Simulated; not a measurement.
# Si2Mo: energy landscapes

This session takes Si2Mo and sets out to get the zone-centre phonons and freeze in mode 4 at growing amplitude.

Program: an electronic-structure code. Level of theory: DFT PBEsol, scalar-relativistic, plane waves, PAW. These are calculated values, not measurements.

2 further runs of the same task are left out: 2 set aside as unsound or not needed. Runs told in other sessions of the task aren't counted.

## 1. The structure to begin with

The structure is tetragonal, space group I4/mmm (No. 139). Conventional cell: a = 3.190 Å, b = 3.190 Å, c = 7.821 Å, α = 90.00°, β = 90.00°, γ = 90.00°. Si (site symmetry 4mm) is surrounded by 5 Si at 2.58 to 2.62 Å and 5 Mo at 2.60 to 2.62 Å. Mo (site symmetry 4/mmm) is surrounded by 10 Si at 2.60 to 2.62 Å.

Structure file:

```cif
data_structure
_symmetry_space_group_name_H-M 'P 1'
_symmetry_Int_Tables_number 1
_cell_length_a 4.5146
_cell_length_b 4.5146
_cell_length_c 4.5146
_cell_angle_alpha 138.621
_cell_angle_beta 138.621
_cell_angle_gamma 59.953
_cell_volume 39.80
loop_
_atom_site_label
_atom_site_type_symbol
_atom_site_fract_x
_atom_site_fract_y
_atom_site_fract_z
_atom_site_occupancy
Si1 Si 0.33506 0.33506 0.00000 1
Si2 Si 0.66494 0.66494 0.00000 1
Mo1 Mo 0.00000 0.00000 0.00000 1
```

This cell was relaxed beforehand with the same method: volume 13.27 Å³/atom, gap on the mesh none (metal).

## 2. The reference: the undisturbed cell on the scan's mesh

input.yaml

```yaml
crystal:
  lattice:
    - [-1.5950350805, 1.5950350805, 3.910692]
    - [1.5950350805, -1.5950350805, 3.910692]
    - [1.5950350805, 1.5950350805, -3.910692]
  atoms:
    - { symbol: Si, position: [0.3350596655, 0.3350596655, 0.0] }
    - { symbol: Si, position: [0.6649403345, 0.6649403345, 0.0] }
    - { symbol: Mo, position: [0.0, 0.0, 0.0] }
basis:
  ecutwfc: 420
kpoints:
  mp_grid: { grid: [20, 20, 20] }
hamiltonian:
  xc: pbesol
scf:
  occupations: { method: gaussian, width: 0.15 }
output:
  forces: true
  stress: true
  eigenvalues: true
  write_density: true
  write_potential: true
  elf: true
  volumetric_format: npy
```

Command:

```
$ dft run input.yaml --threads 2 --pin off --max-ram 5120MiB --backend cpu --events-out ev --progress --plain --runs-dir out
```

The log of the run, cut to the lines that bear on the results:

```text
Warning: RAYON_NUM_THREADS=2 ignored (pool sized by the plan → 2); use --threads N
[...]
Pseudopotentials: kind: paw
Pseudopotential: Si, paw, valence charge 4, recommended cutoff 420 eV (normal), Si.paw
Pseudopotential: Mo, paw, valence charge 14, recommended cutoff 420 eV (normal), Mo.paw
Functional definition: PBEsol
[...]
Crystal: 3 atoms, lattice volume = 39.797 Å³
Basis set: ecut = 420 eV, 769 PW (Γ), exchange–correlation on 64×64×64 points (8 copies of the dense FFT grid, shifted against one another)
Bands: 15, of which v1, the nominal top of the filled ones, is band 11 counted from 1 (10 counted from 0)
Symmetry: 16 space group operations
Space group: I4/mmm (ITA 139), of the structure as read, at distance tolerance 3.4e-5 Å
k-points: 641 of 8000
[...]
SCF iter   1: F=—  HF=-6142.269933 eV  |F-HF|=—  |Δ(HF+E_count)|=         —  Δρ=5.23e-3  dr2=7.88e-3  ethr=1.77e-3  ⟨swp⟩=5.0  Hψ=53857  notcnv=0
[...]
SCF iter   6: F=-6142.267998 eV  HF=-6142.267998 eV  |F-HF|=9.67e-10  |Δ(HF+E_count)|=   2.22e-8  Δρ=2.99e-6  dr2=2.57e-9  ethr=4.55e-10  ⟨swp⟩=8.1  Hψ=59437  notcnv=0
[...]
SCF converged after 6 iterations
Free energy (F): -6142.267998 eV
[...]
E sigma→0 (E₀):  -6142.266682 eV
Entropy (-TS):   -0.002634 eV (-0.878 meV/atom)
Fermi energy:    16.075883 eV
[...]
--- Forces (eV/Å), atoms counted from 1 ---
  atom   1  Si     0.00000000    -0.00000000     0.00384638
  atom   2  Si     0.00000000     0.00000000    -0.00384638
  atom   3  Mo    -0.00000000     0.00000000     0.00000000
[...]
--- Stress (GPa, compression-positive) ---
        0.013077      -0.000000       0.000000
       -0.000000       0.013077       0.000000
        0.000000      -0.000000      -0.043260
  P = ⅓ Tr σ = -0.0057 GPa (-0.057 kbar)
--- Band table (eV; the first three rows and the last of 641) ---
  k-point 0: bands = ["-44.5261", "-18.7148", "-18.6270", "-18.6270", "2.5864", "9.6193", "12.6851", "12.9464", "13.4449", "13.4449", "16.4672", "19.2214", "19.3151", "19.6400", "19.6400"]
[...]
```

Run time: 12 s. Hardware: 2 threads of Arm Neoverse V2, shared host; peak memory 0.6 GiB.

Axes a, b and c in the maps are those of this run's conventional cell (a, b, c = 3.190, 3.190, 7.821 Å).

Density in a lattice plane of the grid's cell (edges 3.19 and 7.82 Å, at 0.000 of the third edge), which holds Si and Mo.

Ten even steps from '0' (0.06 e/Å³) to '9' (6.32 e/Å³):
```
9730000037
2200000002
0000000000
0000000000
0000000000
0000000000
0000000000
0000000000
0000000000
0000000000
0000000000
0000000000
0000000000
0000000000
0000000000
0000000000
0000000000
2200000002
9730000037
9951000159
```
Columns run along the first of these edges and rows up along the second, over one cell in 10 and 20 even steps from the bottom left corner. Atoms in the plane (fractional): Si at (0.00, 0.34), Si at (0.00, 0.66), Mo at (0.00, 0.00).

ELF in the same plane.

Ten even steps from '0' (0.11) to '9' (0.73):
```
9971141179
6521343125
2223333322
9974101479
8884101489
3245202542
5257535752
1488646884
6776545677
5555434555
6776545677
1488646884
5257535752
3245202542
8984101488
9974101479
2223333322
6521343125
9971141179
2782131287
```
Columns run along the first of these edges and rows up along the second, over one cell in 10 and 20 even steps from the bottom left corner. Atoms in the plane (fractional): Si at (0.00, 0.34), Si at (0.00, 0.66), Mo at (0.00, 0.00).

Both are smooth fields of the valence electrons: close to the nuclei they are not physical.

Outside the cores ELF peaks at 0.78 on the Si–Mo line, 0.9 Å from Si.

The reference gives a free energy of -6142.2680 eV, pressure -0.01 GPa, largest force 0.004 eV/Å and gap on the mesh none (metal).

## 3. Zone-centre phonons by finite displacements

Changes to input.yaml since step 2:

```diff
@@ -18,8 +18,8 @@
 output:
-  forces: true
-  stress: true
   eigenvalues: true
-  write_density: true
-  write_potential: true
-  elf: true
-  volumetric_format: npy
+phonons:
+  method: fd
+  supercell: [1, 1, 1]
+  amplitude: 0.02
+  eigenvectors: true
+  dielectric: false
```

Command:

```
$ dft run input.yaml --threads 2 --pin off --max-ram 5120MiB --backend cpu --events-out ev --progress --plain --runs-dir out
```

The log of the run, cut to the lines that bear on the results:

```text
Warning: RAYON_NUM_THREADS=2 ignored (pool sized by the plan → 2); use --threads N
[...]
Pseudopotentials: kind: paw
Pseudopotential: Si, paw, valence charge 4, recommended cutoff 420 eV (normal), Si.paw
Pseudopotential: Mo, paw, valence charge 14, recommended cutoff 420 eV (normal), Mo.paw
Functional definition: PBEsol
[...]
Crystal: 3 atoms, lattice volume = 39.797 Å³
Basis set: ecut = 420 eV, 769 PW (Γ), exchange–correlation on 64×64×64 points (8 copies of the dense FFT grid, shifted against one another)
Bands: 15, of which v1, the nominal top of the filled ones, is band 11 counted from 1 (10 counted from 0)
Symmetry: 16 space group operations
k-points: 641 of 8000
[...]
SCF iter   1: F=—  HF=-6142.269933 eV  |F-HF|=—  |Δ(HF+E_count)|=         —  Δρ=5.23e-3  dr2=7.88e-3  ethr=1.77e-3  ⟨swp⟩=5.0  Hψ=53857  notcnv=0
[...]
Symmetry: 4 space group operations
[...]
  atom   3  Mo    -0.00000000     0.00000000     0.00000000
[...]
--- Band table (eV; the first three rows and the last of 641) ---
  k-point 0: bands = ["-44.5261", "-18.7147", "-18.6270", "-18.6270", "2.5864", "9.6193", "12.6851", "12.9464", "13.4449", "13.4449", "16.4672", "19.2214", "19.3151", "19.6400", "19.6400"]
[...]
--- Phonons: 5 displaced members + reference (amplitude 0.02 Å, Σ member SCF iterations 33) ---
  symmetry images taken by strict's conditions (phonons.symmetry_images: auto; settled by no image being taken that strict refuses)
  ASR residual: 9.260e-4 → 0.000e0 eV/Å²; symmetrization residual: 3.352e-4 eV/Å²
  largest component of a force at the reference: 3.8e-3 eV/Å
  ASR residual per site (eV/Å²): 3.11e-4 3.11e-4 9.26e-4
  Γ frequencies (cm⁻¹): 0.00 0.00 0.00 277.74 277.74 318.31 332.99 332.99 437.06
  density of states and harmonic sums: on the 21×21×27 q-mesh, interpolated from the force constants of a 1×1×1 supercell (no non-analytic term)
  largest difference from the sums on the solved wave vectors: F 4.70e-1 eV, S 7.29e-4 and C_V 2.58e-4 eV/K
[...]
```

Wall time 2.4 min (2 threads of Arm Neoverse V2, shared host); peak memory 1.7 GiB.

The modes, lowest first (cm⁻¹, without the LO–TO term): 1: 0, 2: 0, 3: 0, 4: 278, 5: 278, 6: 318, 7: 333, 8: 333, 9: 437. Three modes near zero are the rigid translations.

## 4. The scan: freezing in a mode

Mode 4 of the phonon run on this cell, counted from the lowest, is frozen in: each atom moves by x times its row below, so x is the largest displacement.

```
atom      ux      uy     uz
 Si1   0.707   0.707  0.000
 Si2   0.707   0.707  0.000
 Mo3  -0.414  -0.414  0.000
```

## 5. At x = -0.200 Å

input.yaml

```yaml
crystal:
  lattice:
    - [-1.5950350805, 1.5950350805, 3.910692]
    - [1.5950350805, -1.5950350805, 3.910692]
    - [1.5950350805, 1.5950350805, -3.910692]
  atoms:
    - { symbol: Si, position: [0.290727927, 0.290727927, -0.088663477] }
    - { symbol: Si, position: [0.620608596, 0.620608596, -0.088663477] }
    - { symbol: Mo, position: [0.0259522017, 0.0259522017, 0.0519044034] }
basis:
  ecutwfc: 420
kpoints:
  mp_grid: { grid: [20, 20, 20] }
hamiltonian:
  xc: pbesol
scf:
  occupations: { method: gaussian, width: 0.15 }
output:
  forces: true
  stress: true
  eigenvalues: true
```

Command:

```
$ dft run input.yaml --threads 2 --pin off --max-ram 5120MiB --backend cpu --events-out ev --progress --plain --runs-dir out
```

The log of the run, cut to the lines that bear on the results:

```text
Warning: RAYON_NUM_THREADS=2 ignored (pool sized by the plan → 2); use --threads N
[...]
Pseudopotentials: kind: paw
Pseudopotential: Si, paw, valence charge 4, recommended cutoff 420 eV (normal), Si.paw
Pseudopotential: Mo, paw, valence charge 14, recommended cutoff 420 eV (normal), Mo.paw
Functional definition: PBEsol
[...]
Crystal: 3 atoms, lattice volume = 39.797 Å³
Basis set: ecut = 420 eV, 769 PW (Γ), FFT grids on a1+a3, a2+a3, a3, exchange–correlation on 48×48×64 points (8 copies of the dense FFT grid, shifted against one another)
Bands: 15, of which v1, the nominal top of the filled ones, is band 11 counted from 1 (10 counted from 0)
Symmetry: 4 space group operations
Space group: Fmm2 (ITA 42), of the structure as read, at distance tolerance 3.4e-5 Å
k-points: 1166 of 8000 (time reversal used)
[...]
SCF iter   1: F=—  HF=-6141.697061 eV  |F-HF|=—  |Δ(HF+E_count)|=         —  Δρ=4.45e-3  dr2=3.59e-3  ethr=1.77e-3  ⟨swp⟩=5.0  Hψ=98259  notcnv=0
[...]
SCF iter   6: F=-6141.696606 eV  HF=-6141.696606 eV  |F-HF|=8.89e-9  |Δ(HF+E_count)|=   7.92e-9  Δρ=3.76e-6  dr2=1.08e-8  ethr=2.13e-10  ⟨swp⟩=2.0  Hψ=63021  notcnv=0
[...]
SCF converged after 6 iterations
Free energy (F): -6141.696606 eV
[...]
E sigma→0 (E₀):  -6141.695292 eV
Entropy (-TS):   -0.002627 eV (-0.876 meV/atom)
Fermi energy:    16.047802 eV
[...]
--- Forces (eV/Å), atoms counted from 1 ---
  atom   1  Si     1.41699372     1.41699372    -0.65146692
  atom   2  Si     1.41699372     1.41699372     0.65146692
  atom   3  Mo    -2.83397437    -2.83397437     0.00000000
[...]
--- Stress (GPa, compression-positive) ---
        8.123713       9.258788       0.000000
        9.258788       8.123713       0.000000
        0.000000       0.000000       6.265100
  P = ⅓ Tr σ = 7.5042 GPa (75.042 kbar)
--- Band table (eV; the first three rows and the last of 1166) ---
  k-point 0: bands = ["-44.4552", "-18.6988", "-18.6060", "-18.5402", "2.5881", "9.6467", "12.4705", "12.6880", "13.5255", "13.5966", "16.2192", "18.4007", "18.8142", "19.8729", "20.1469"]
[...]
```

It took 26 s on 2 threads of Arm Neoverse V2, shared host; peak memory 0.98 GiB.

## 6. At x = 0.150 Å

input.yaml

```yaml
crystal:
  lattice:
    - [-1.5950350805, 1.5950350805, 3.910692]
    - [1.5950350805, -1.5950350805, 3.910692]
    - [1.5950350805, 1.5950350805, -3.910692]
  atoms:
    - { symbol: Si, position: [0.3683084694, 0.3683084694, 0.0664976078] }
    - { symbol: Si, position: [0.6981891384, 0.6981891384, 0.0664976078] }
    - { symbol: Mo, position: [-0.0194641513, -0.0194641513, -0.0389283025] }
basis:
  ecutwfc: 420
kpoints:
  mp_grid: { grid: [20, 20, 20] }
hamiltonian:
  xc: pbesol
scf:
  occupations: { method: gaussian, width: 0.15 }
output:
  forces: true
  stress: true
  eigenvalues: true
```

Command:

```
$ dft run input.yaml --threads 2 --pin off --max-ram 5120MiB --backend cpu --events-out ev --progress --plain --runs-dir out
```

The log of the run, cut to the lines that bear on the results:

```text
[...]
SCF converged after 6 iterations
Free energy (F): -6141.962549 eV
[...]
E sigma→0 (E₀):  -6141.961143 eV
Entropy (-TS):   -0.002812 eV (-0.937 meV/atom)
Fermi energy:    16.055241 eV
[...]
--- Forces (eV/Å), atoms counted from 1 ---
  atom   1  Si    -0.97012322    -0.97012322    -0.34901631
  atom   2  Si    -0.97012322    -0.97012322     0.34901631
  atom   3  Mo     1.94025250     1.94025250     0.00000000
[...]
--- Stress (GPa, compression-positive) ---
        4.622759       5.308355       0.000000
        5.308355       4.622759       0.000000
        0.000000       0.000000       3.282447
  P = ⅓ Tr σ = 4.1760 GPa (41.760 kbar)
--- Band table (eV; the first three rows and the last of 1166) ---
  k-point 0: bands = ["-44.4858", "-18.7044", "-18.6136", "-18.5789", "2.5873", "9.6350", "12.5599", "12.7949", "13.4926", "13.5314", "16.3094", "18.7123", "19.0005", "19.8104", "19.9320"]
[...]
```

Wall time 25 s (2 threads of Arm Neoverse V2, shared host); peak memory 0.98 GiB.

## 7. x = -0.100 Å

input.yaml

```yaml
crystal:
  lattice:
    - [-1.5950350805, 1.5950350805, 3.910692]
    - [1.5950350805, -1.5950350805, 3.910692]
    - [1.5950350805, 1.5950350805, -3.910692]
  atoms:
    - { symbol: Si, position: [0.3128937962, 0.3128937962, -0.0443317385] }
    - { symbol: Si, position: [0.6427744652, 0.6427744652, -0.0443317385] }
    - { symbol: Mo, position: [0.0129761008, 0.0129761008, 0.0259522017] }
basis:
  ecutwfc: 420
kpoints:
  mp_grid: { grid: [20, 20, 20] }
hamiltonian:
  xc: pbesol
scf:
  occupations: { method: gaussian, width: 0.15 }
output:
  forces: true
  stress: true
  eigenvalues: true
```

Command:

```
$ dft run input.yaml --threads 2 --pin off --max-ram 5120MiB --backend cpu --events-out ev --progress --plain --runs-dir out
```

The log of the run, cut to the lines that bear on the results:

```text
Warning: RAYON_NUM_THREADS=2 ignored (pool sized by the plan → 2); use --threads N
[...]
Pseudopotentials: kind: paw
Pseudopotential: Si, paw, valence charge 4, recommended cutoff 420 eV (normal), Si.paw
Pseudopotential: Mo, paw, valence charge 14, recommended cutoff 420 eV (normal), Mo.paw
Functional definition: PBEsol
[...]
Crystal: 3 atoms, lattice volume = 39.797 Å³
Basis set: ecut = 420 eV, 769 PW (Γ), FFT grids on a1+a3, a2+a3, a3, exchange–correlation on 48×48×64 points (8 copies of the dense FFT grid, shifted against one another)
Bands: 15, of which v1, the nominal top of the filled ones, is band 11 counted from 1 (10 counted from 0)
Symmetry: 4 space group operations
Space group: Fmm2 (ITA 42), of the structure as read, at distance tolerance 3.4e-5 Å
k-points: 1166 of 8000 (time reversal used)
[...]
SCF iter   1: F=—  HF=-6142.138831 eV  |F-HF|=—  |Δ(HF+E_count)|=         —  Δρ=4.90e-3  dr2=6.03e-3  ethr=1.77e-3  ⟨swp⟩=5.0  Hψ=98287  notcnv=0
[...]
SCF iter   6: F=-6142.137444 eV  HF=-6142.137444 eV  |F-HF|=1.08e-9  |Δ(HF+E_count)|=   2.47e-8  Δρ=3.16e-6  dr2=2.96e-9  ethr=4.55e-10  ⟨swp⟩=4.5  Hψ=64619  notcnv=0
[...]
SCF converged after 6 iterations
Free energy (F): -6142.137444 eV
[...]
E sigma→0 (E₀):  -6142.136086 eV
Entropy (-TS):   -0.002717 eV (-0.906 meV/atom)
Fermi energy:    16.065715 eV
[...]
--- Forces (eV/Å), atoms counted from 1 ---
  atom   1  Si     0.60106126     0.60106126    -0.14844233
  atom   2  Si     0.60106126     0.60106126     0.14844233
  atom   3  Mo    -1.20212664    -1.20212664     0.00000000
[...]
--- Stress (GPa, compression-positive) ---
        2.076066       2.390942       0.000000
        2.390942       2.076066       0.000000
        0.000000       0.000000       1.366470
  P = ⅓ Tr σ = 1.8395 GPa (18.395 kbar)
--- Band table (eV; the first three rows and the last of 1166) ---
  k-point 0: bands = ["-44.5081", "-18.7097", "-18.6206", "-18.6059", "2.5868", "9.6263", "12.6279", "12.8769", "13.4670", "13.4837", "16.3899", "18.9733", "19.1609", "19.7338", "19.7721"]
[...]
```

It took 26 s on 2 threads of Arm Neoverse V2, shared host; peak memory 0.98 GiB.

## 8. x = 0.050 Å

input.yaml

```yaml
crystal:
  lattice:
    - [-1.5950350805, 1.5950350805, 3.910692]
    - [1.5950350805, -1.5950350805, 3.910692]
    - [1.5950350805, 1.5950350805, -3.910692]
  atoms:
    - { symbol: Si, position: [0.3461426001, 0.3461426001, 0.0221658693] }
    - { symbol: Si, position: [0.6760232691, 0.6760232691, 0.0221658693] }
    - { symbol: Mo, position: [-0.0064880504, -0.0064880504, -0.0129761008] }
basis:
  ecutwfc: 420
kpoints:
  mp_grid: { grid: [20, 20, 20] }
hamiltonian:
  xc: pbesol
scf:
  occupations: { method: gaussian, width: 0.15 }
output:
  forces: true
  stress: true
  eigenvalues: true
```

Command:

```
$ dft run input.yaml --threads 2 --pin off --max-ram 5120MiB --backend cpu --events-out ev --progress --plain --runs-dir out
```

The log of the run, cut to the lines that bear on the results:

```text
Warning: RAYON_NUM_THREADS=2 ignored (pool sized by the plan → 2); use --threads N
[...]
Pseudopotentials: kind: paw
Pseudopotential: Si, paw, valence charge 4, recommended cutoff 420 eV (normal), Si.paw
Pseudopotential: Mo, paw, valence charge 14, recommended cutoff 420 eV (normal), Mo.paw
Functional definition: PBEsol
[...]
Crystal: 3 atoms, lattice volume = 39.797 Å³
Basis set: ecut = 420 eV, 769 PW (Γ), FFT grids on a1+a3, a2+a3, a3, exchange–correlation on 48×48×64 points (8 copies of the dense FFT grid, shifted against one another)
Bands: 15, of which v1, the nominal top of the filled ones, is band 11 counted from 1 (10 counted from 0)
Symmetry: 4 space group operations
Space group: Fmm2 (ITA 42), of the structure as read, at distance tolerance 3.4e-5 Å
k-points: 1166 of 8000 (time reversal used)
[...]
SCF iter   1: F=—  HF=-6142.237934 eV  |F-HF|=—  |Δ(HF+E_count)|=         —  Δρ=5.14e-3  dr2=7.35e-3  ethr=1.77e-3  ⟨swp⟩=5.0  Hψ=98117  notcnv=0
[...]
SCF iter   6: F=-6142.236155 eV  HF=-6142.236155 eV  |F-HF|=9.88e-10  |Δ(HF+E_count)|=   2.31e-8  Δρ=3.02e-6  dr2=2.66e-9  ethr=4.55e-10  ⟨swp⟩=4.7  Hψ=69494  notcnv=0
[...]
SCF converged after 6 iterations
Free energy (F): -6142.236155 eV
[...]
E sigma→0 (E₀):  -6142.234831 eV
Entropy (-TS):   -0.002650 eV (-0.883 meV/atom)
Fermi energy:    16.073186 eV
[...]
--- Forces (eV/Å), atoms counted from 1 ---
  atom   1  Si    -0.28642543    -0.28642543    -0.03355966
  atom   2  Si    -0.28642543    -0.28642543     0.03355966
  atom   3  Mo     0.57285298     0.57285298     0.00000000
[...]
--- Stress (GPa, compression-positive) ---
        0.530986       0.602298       0.000000
        0.602298       0.530986       0.000000
        0.000000       0.000000       0.299160
  P = ⅓ Tr σ = 0.4537 GPa (4.537 kbar)
--- Band table (eV; the first three rows and the last of 1166) ---
  k-point 0: bands = ["-44.5216", "-18.7134", "-18.6254", "-18.6218", "2.5865", "9.6211", "12.6705", "12.9286", "13.4506", "13.4547", "16.4466", "19.1548", "19.2737", "19.6669", "19.6734"]
[...]
```

It took 25 s on 2 threads of Arm Neoverse V2, shared host; peak memory 0.98 GiB.

(Part 1 of 2 ends here.)
